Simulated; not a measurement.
# C₂H₈AlClO: one molecule under many settings

How do the results and run time of C₂H₈AlClO respond when the settings are drawn wide?

Program: an electronic-structure code, Gaussian basis. Level of theory: the settings change from run to run. These are calculated values, not measurements.

## 1. The geometry

An earlier PBE0-D4 in a triple-zeta def2 set relaxation fixed the geometry.

SMILES `[CH3][Al-]([CH3])([OH2+])[Cl]`, 13 atoms, charge 0, spin multiplicity 1.

Atoms are counted from 1 here; the program's logs count them from 0.

Bond lengths: C1–Al2 1.948 Å, C1–H6 1.095 Å, C1–H7 1.094 Å, C1–H8 1.095 Å, Al2–C3 1.958 Å, Al2–O4 2.017 Å, Al2–Cl5 2.172 Å, C3–H9 1.095 Å, C3–H10 1.096 Å, C3–H11 1.095 Å, O4–H12 0.964 Å, O4–H13 0.969 Å. Angles: Al2–C1–H6 111.9°, Al2–C1–H7 111.9°, Al2–C1–H8 111.0°, H6–C1–H7 107.7°, H6–C1–H8 107.0°, H7–C1–H8 107.0°, C1–Al2–C3 123.3°, C1–Al2–O4 105.0°, C1–Al2–Cl5 114.5°, C3–Al2–O4 100.3°, C3–Al2–Cl5 114.8°, O4–Al2–Cl5 90.9°, Al2–C3–H9 113.0°, Al2–C3–H10 112.4°, Al2–C3–H11 110.4°, H9–C3–H10 108.0°, H9–C3–H11 106.4°, H10–C3–H11 106.3° and more.

## 2. CAM-B3LYP/def2-TZVP

Options: coordinates scaled by 1.05, D3(BJ) dispersion.

Input file in.yaml:

```yaml
crystal:
  periodic: [false, false, false]
  atoms:
    - {symbol: C, position_ang: [-1.893069, 0.043406, -0.791099]}
    - {symbol: Al, position_ang: [0.115747, 0.127447, -0.412880]}
    - {symbol: C, position_ang: [1.185549, -1.446592, 0.365175]}
    - {symbol: O, position_ang: [0.319442, 1.536094, 1.155240]}
    - {symbol: Cl, position_ang: [1.290324, 1.477857, -1.827084]}
    - {symbol: H, position_ang: [-2.476789, -0.408665, 0.089996]}
    - {symbol: H, position_ang: [-2.333024, 1.082250, -1.006168]}
    - {symbol: H, position_ang: [-2.112454, -0.610452, -1.710730]}
    - {symbol: H, position_ang: [2.271851, -1.168878, 0.619283]}
    - {symbol: H, position_ang: [0.699346, -1.881444, 1.313219]}
    - {symbol: H, position_ang: [1.240676, -2.308718, -0.393427]}
    - {symbol: H, position_ang: [0.915343, 1.204861, 1.903793]}
    - {symbol: H, position_ang: [0.798478, 2.316293, 0.710220]}
basis:
  gaussian: {orbitals: def2-TZVP}
hamiltonian: {xc: {name: CAM-B3LYP}, dispersion: d3bj}
```

The run is started by

```bash
$ dft run in.yaml --threads 4 --pin off --events-out ev --progress --plain --max-ram 10444MiB
```

Log:

```text
Functional definition: CAM-B3LYP
  name "CAM-B3LYP"
  cite "Yanai, Tew & Handy, Chem. Phys. Lett. 393, 51 (2004) doi:10.1016/j.cplett.2004.06.011"
  cite "Iikura, Tsuneda, Yanai & Hirao, J. Chem. Phys. 115, 3540 (2001) doi:10.1063/1.1383587"
  cite "Becke, Phys. Rev. A 38, 3098 (1988) doi:10.1103/PhysRevA.38.3098"
  cite "Lee, Yang & Parr, Phys. Rev. B 37, 785 (1988) doi:10.1103/PhysRevB.37.785"
  cite "Vosko, Wilk & Nusair, Can. J. Phys. 58, 1200 (1980) doi:10.1139/p80-159"
  parameter alpha = 0.19
  parameter beta = 0.46
  parameter omega = 0.33/bohr
  parameter ac = 0.81
  # Exact exchange under (alpha + beta erf(omega r))/r, Becke's under what is left of 1/r.
  exchange = (1 - alpha - beta)*b88_x + beta*b88_x_sr(omega) + alpha*exact_x + beta*exact_x_lr(omega)
  correlation = (1 - ac)*vwn5_c + ac*lyp_c
1385 factors; their error is unknown
392 factors; integrals over basis functions are off by at most 1.6e-5 eV
mean field evaluation 1: about -23364.7694 eV, gradient 7.0e1 eV
mean field evaluation 2: about -23364.1732 eV, gradient 7.2e1 eV
mean field evaluation 4: about -23374.7734 eV, gradient 2.7e0 eV
mean field evaluation 8: about -23374.7898 eV, gradient 2.7e-2 eV
mean field evaluation 16: about -23374.8133 eV, gradient 6.5e-5 eV
mean field -23374.81325445 eV, -859.0085430834 hartree, gradient 6.5e-5 eV, S^2 0.000000; 0 other end points of the search recorded, 0 dependent functions left out
reference -23374.81341057 eV, -859.0085488209 hartree; 29, 29 occupied and 186, 186 virtual orbitals, 1385 factors
Total energy: -23375.03599094 eV, -859.0167284986 hartree
```

Run time: 3.2 s. Hardware: 4 threads of Arm Neoverse V1, shared host; peak memory 0.5 GiB.

## 3. r2SCAN/def2-mTZVPP

Set apart from the defaults: unrestricted orbitals, density fitting with cc-pVTZ-jkfit.

Input file in.yaml:

```yaml
crystal:
  periodic: [false, false, false]
  atoms:
    - {symbol: C, position_ang: [-1.802923, 0.041339, -0.753428]}
    - {symbol: Al, position_ang: [0.110235, 0.121378, -0.393219]}
    - {symbol: C, position_ang: [1.129094, -1.377707, 0.347786]}
    - {symbol: O, position_ang: [0.304230, 1.462947, 1.100228]}
    - {symbol: Cl, position_ang: [1.228880, 1.407483, -1.740080]}
    - {symbol: H, position_ang: [-2.358847, -0.389204, 0.085711]}
    - {symbol: H, position_ang: [-2.221927, 1.030715, -0.958255]}
    - {symbol: H, position_ang: [-2.011861, -0.581383, -1.629267]}
    - {symbol: H, position_ang: [2.163667, -1.113217, 0.589793]}
    - {symbol: H, position_ang: [0.666044, -1.791851, 1.250685]}
    - {symbol: H, position_ang: [1.181596, -2.198779, -0.374692]}
    - {symbol: H, position_ang: [0.871756, 1.147487, 1.813136]}
    - {symbol: H, position_ang: [0.760455, 2.205994, 0.676400]}
basis:
  gaussian: {orbitals: def2-mTZVPP, fitting: {mean_field: cc-pVTZ-jkfit}}
magnetization: {spin_polarized: true, initial_magnetization: 0}
hamiltonian: {xc: {name: r2SCAN}}
output: {forces: true}
```

Same command.

Log, cut to the lines that bear on the results:

```text
Functional definition: r2SCAN
  name "r2SCAN"
  cite "Furness, Kaplan, Ning, Perdew & Sun, J. Phys. Chem. Lett. 11, 8208 (2020) doi:10.1021/acs.jpclett.0c02405"
  cite "Furness, Kaplan, Ning, Perdew & Sun, J. Phys. Chem. Lett. 11, 9248 (2020) doi:10.1021/acs.jpclett.0c03077"
  parent r2scan
[...]
719 factors; integrals over basis functions are off by at most 2.1e-1 eV
[...]
mean field -23372.62964006 eV, -858.9282967348 hartree, gradient 1.9e-5 eV, S^2 0.000000; 0 other end points of the search recorded, 0 dependent functions left out
[...]
reference -23372.62965328 eV, -858.9282972206 hartree; 29, 29 occupied and 122, 122 virtual orbitals, 719 factors
Total energy: -23372.62965328 eV, -858.9282972206 hartree
Atom 0 at    -1.802923     0.041339    -0.753428 Å, force     0.045900    -0.009431     0.015293 eV/Å
[...]
Atom 3 at     0.304230     1.462947     1.100228 Å, force    -0.277616    -0.081960    -0.047438 eV/Å
Atom 4 at     1.228880     1.407483    -1.740080 Å, force     0.066569     0.084806    -0.091739 eV/Å
Atom 5 at    -2.358847    -0.389204     0.085711 Å, force    -0.047244    -0.013370     0.009690 eV/Å
Atom 6 at    -2.221927     1.030715    -0.958255 Å, force    -0.043113     0.022855    -0.016765 eV/Å
Atom 7 at    -2.011861    -0.581383    -1.629267 Å, force    -0.041029    -0.007093    -0.022834 eV/Å
Atom 8 at     2.163667    -1.113217     0.589793 Å, force     0.042475    -0.017401     0.007919 eV/Å
Atom 9 at     0.666044    -1.791851     1.250685 Å, force     0.004551    -0.043860     0.029813 eV/Å
Atom 10 at     1.181596    -2.198779    -0.374692 Å, force     0.024164    -0.045825     0.007068 eV/Å
Atom 11 at     0.871756     1.147487     1.813136 Å, force     0.146222    -0.016238     0.115991 eV/Å
Atom 12 at     0.760455     2.205994     0.676400 Å, force     0.139120     0.151755    -0.023197 eV/Å
Dipole moment:     0.095046     0.201986     0.848273 e Å
```

Wall time 6 s (4 threads of Arm Neoverse V1, shared host); peak memory 0.29 GiB.

Largest force 0.293 eV/Å, dipole 4.21 D, ⟨S²⟩ 0.000.

## 4. LC-wPBE/cc-pVDZ

Set apart from the defaults: atoms shaken by 0.03 Å, high accuracy.

Input file in.yaml:

```yaml
crystal:
  periodic: [false, false, false]
  atoms:
    - {symbol: C, position_ang: [-1.807475, 0.020390, -0.764360]}
    - {symbol: Al, position_ang: [0.119764, 0.121627, -0.328731]}
    - {symbol: C, position_ang: [1.091956, -1.361920, 0.341973]}
    - {symbol: O, position_ang: [0.322287, 1.474777, 1.087442]}
    - {symbol: Cl, position_ang: [1.221694, 1.400516, -1.733652]}
    - {symbol: H, position_ang: [-2.435025, -0.391354, 0.109945]}
    - {symbol: H, position_ang: [-2.174104, 1.022257, -0.967911]}
    - {symbol: H, position_ang: [-2.023474, -0.549283, -1.584874]}
    - {symbol: H, position_ang: [2.176690, -1.132744, 0.631413]}
    - {symbol: H, position_ang: [0.681536, -1.806112, 1.260292]}
    - {symbol: H, position_ang: [1.211340, -2.222887, -0.319591]}
    - {symbol: H, position_ang: [0.873541, 1.145406, 1.818775]}
    - {symbol: H, position_ang: [0.729048, 2.214994, 0.722133]}
basis:
  gaussian: {orbitals: cc-pVDZ}
hamiltonian: {xc: {name: LC-wPBE}}
accuracy: high
output: {forces: true}
```

Launched as before.

Log, cut to the lines that bear on the results:

```text
Functional definition: LC-wPBE
  name "LC-wPBE"
  cite "Vydrov & Scuseria, J. Chem. Phys. 125, 234109 (2006) doi:10.1063/1.2409292"
  cite "Heyd & Scuseria, J. Chem. Phys. 120, 7274 (2004) doi:10.1063/1.1668634"
  cite "Ernzerhof & Perdew, J. Chem. Phys. 109, 3313 (1998) doi:10.1063/1.476928"
  cite "Perdew, Burke & Ernzerhof, Phys. Rev. Lett. 77, 3865 (1996) doi:10.1103/PhysRevLett.77.3865"
  parent pbe
[...]
2822 factors; integrals over basis functions are off by at most 4.0e-9 eV
706 factors; integrals over basis functions are off by at most 2.5e-9 eV
[...]
mean field -23366.15421904 eV, -858.6903294017 hartree, gradient 8.9e-8 eV, S^2 0.000000; 0 other end points of the search recorded, 0 dependent functions left out
[...]
reference -23366.15421904 eV, -858.6903294017 hartree; 29, 29 occupied and 89, 89 virtual orbitals, 2822 factors
[...]
Atom 3 at     0.322287     1.474777     1.087442 Å, force    -1.342008    -2.529861     1.865374 eV/Å
Atom 4 at     1.221694     1.400516    -1.733652 Å, force     0.037277     0.004192     0.014404 eV/Å
Atom 5 at    -2.435025    -0.391354     0.109945 Å, force     0.843005     0.515043    -1.087141 eV/Å
Atom 6 at    -2.174104     1.022257    -0.967911 Å, force    -0.254839     0.518292    -0.074964 eV/Å
Atom 7 at    -2.023474    -0.549283    -1.584874 Å, force    -0.577893    -1.949767    -2.687621 eV/Å
Atom 8 at     2.176690    -1.132744     0.631413 Å, force    -1.131781    -0.002773    -0.385130 eV/Å
Atom 9 at     0.681536    -1.806112     1.260292 Å, force    -0.297400     0.043436     0.146181 eV/Å
Atom 10 at     1.211340    -2.222887    -0.319591 Å, force    -0.204786    -0.085201    -0.484942 eV/Å
Atom 11 at     0.873541     1.145406     1.818775 Å, force    -0.071003     0.229362    -0.119393 eV/Å
Atom 12 at     0.729048     2.214994     0.722133 Å, force     1.481488     2.574214    -1.235042 eV/Å
Dipole moment:     0.127038     0.195921     1.004086 e Å
```

Run time: 7 s. Hardware: 4 threads of Arm Neoverse V1, shared host; peak memory 0.52 GiB.

Largest force 4.191 eV/Å, dipole 4.95 D.

## 5. revPBE/def2-TZVPP

This run has D4 dispersion, relativity set to scalar.

Input file in.yaml:

```yaml
crystal:
  periodic: [false, false, false]
  atoms:
    - {symbol: C, position_ang: [-1.802923, 0.041339, -0.753428]}
    - {symbol: Al, position_ang: [0.110235, 0.121378, -0.393219]}
    - {symbol: C, position_ang: [1.129094, -1.377707, 0.347786]}
    - {symbol: O, position_ang: [0.304230, 1.462947, 1.100228]}
    - {symbol: Cl, position_ang: [1.228880, 1.407483, -1.740080]}
    - {symbol: H, position_ang: [-2.358847, -0.389204, 0.085711]}
    - {symbol: H, position_ang: [-2.221927, 1.030715, -0.958255]}
    - {symbol: H, position_ang: [-2.011861, -0.581383, -1.629267]}
    - {symbol: H, position_ang: [2.163667, -1.113217, 0.589793]}
    - {symbol: H, position_ang: [0.666044, -1.791851, 1.250685]}
    - {symbol: H, position_ang: [1.181596, -2.198779, -0.374692]}
    - {symbol: H, position_ang: [0.871756, 1.147487, 1.813136]}
    - {symbol: H, position_ang: [0.760455, 2.205994, 0.676400]}
basis:
  gaussian: {orbitals: def2-TZVPP}
hamiltonian: {xc: {name: revPBE}, dispersion: d4, pseudopotentials: {relativity: scalar}}
```

Same command.

Log:

```text
Functional definition: revPBE
  name "revPBE"
  cite "Zhang & Yang, Phys. Rev. Lett. 80, 890 (1998) doi:10.1103/PhysRevLett.80.890"
  cite "Perdew, Burke & Ernzerhof, Phys. Rev. Lett. 77, 3865 (1996) doi:10.1103/PhysRevLett.77.3865"
  parameter kappa = 1.245
  parameter beta = 0.06672455060314922
  exchange = pbe_x(kappa = kappa, mu = beta*pi^2/3)
  correlation = pbe_c(beta = beta)
1546 factors; their error is unknown
mean field evaluation 1: about -23397.3420 eV, gradient 1.0e2 eV
mean field evaluation 2: about -23361.0452 eV, gradient 1.5e2 eV
mean field evaluation 4: about -23418.3831 eV, gradient 1.4e1 eV
mean field evaluation 8: about -23418.7967 eV, gradient 2.7e-1 eV
mean field evaluation 16: about -23418.7690 eV, gradient 1.2e-4 eV
mean field -23418.76903501 eV, -860.6238882249 hartree, gradient 2.0e-5 eV, S^2 0.000000; 0 other end points of the search recorded, 0 dependent functions left out
reference -23418.76909650 eV, -860.6238904847 hartree; 29, 29 occupied and 260, 260 virtual orbitals, 1546 factors
Total energy: -23419.49676318 eV, -860.6506317420 hartree
Relativity: scalar
```

It took 3.1 s on 4 threads of Arm Neoverse V1, shared host; peak memory 0.42 GiB.

## 6. r2SCAN/def2-mTZVPP

Set apart from the defaults: multiplicity 3, D4 dispersion.

Edit in.yaml of step 5 so:

```diff
@@ -17,3 +17,5 @@
 basis:
-  gaussian: {orbitals: def2-TZVPP}
-hamiltonian: {xc: {name: revPBE}, dispersion: d4, pseudopotentials: {relativity: scalar}}
+  gaussian: {orbitals: def2-mTZVPP}
+magnetization: {spin_polarized: true, initial_magnetization: 2}
+hamiltonian: {xc: {name: r2SCAN}, dispersion: d4}
+output: {forces: true}
```

Same command.

Log, cut to the lines that bear on the results:

```text
Functional definition: r2SCAN
  name "r2SCAN"
  cite "Furness, Kaplan, Ning, Perdew & Sun, J. Phys. Chem. Lett. 11, 8208 (2020) doi:10.1021/acs.jpclett.0c02405"
  cite "Furness, Kaplan, Ning, Perdew & Sun, J. Phys. Chem. Lett. 11, 9248 (2020) doi:10.1021/acs.jpclett.0c03077"
  parent r2scan
[...]
1476 factors; their error is unknown
[...]
mean field -23366.35660538 eV, -858.6977669625 hartree, gradient 2.7e-6 eV, S^2 2.008157; 16 other end points of the search recorded, 0 dependent functions left out
[...]
reference -23366.35662334 eV, -858.6977676224 hartree; 30, 28 occupied and 121, 123 virtual orbitals, 1476 factors
Total energy: -23366.42523001 eV, -858.7002888710 hartree
Atom 0 at    -1.802923     0.041339    -0.753428 Å, force    -2.058104    -0.807004    -0.863197 eV/Å
Atom 1 at     0.110235     0.121378    -0.393219 Å, force     0.667549     2.683310     2.169803 eV/Å
[...]
Atom 3 at     0.304230     1.462947     1.100228 Å, force    -2.431890    -0.778934    -1.959948 eV/Å
Atom 4 at     1.228880     1.407483    -1.740080 Å, force    -0.123158    -0.610695    -0.545991 eV/Å
Atom 5 at    -2.358847    -0.389204     0.085711 Å, force     0.528173     0.042511     0.216087 eV/Å
Atom 6 at    -2.221927     1.030715    -0.958255 Å, force     0.602438     0.279762     0.152461 eV/Å
Atom 7 at    -2.011861    -0.581383    -1.629267 Å, force     0.172454    -0.188735    -0.271628 eV/Å
Atom 8 at     2.163667    -1.113217     0.589793 Å, force    -0.208291     0.778281    -0.117425 eV/Å
Atom 9 at     0.666044    -1.791851     1.250685 Å, force    -0.347676     0.646387    -0.153553 eV/Å
Atom 10 at     1.181596    -2.198779    -0.374692 Å, force    -0.165690    -0.177377    -0.639785 eV/Å
Atom 11 at     0.871756     1.147487     1.813136 Å, force     1.385292    -1.005179     2.081263 eV/Å
Atom 12 at     0.760455     2.205994     0.676400 Å, force     0.886010     1.731986    -0.428403 eV/Å
Dipole moment:    -0.194432    -0.532116    -0.289595 e Å
```

Run time: 45 s. Hardware: 4 threads of Arm Neoverse V1, shared host; peak memory 0.51 GiB.

Largest force 3.515 eV/Å, dipole 3.06 D, ⟨S²⟩ 2.008.

(Part 1 of 2 ends here.)
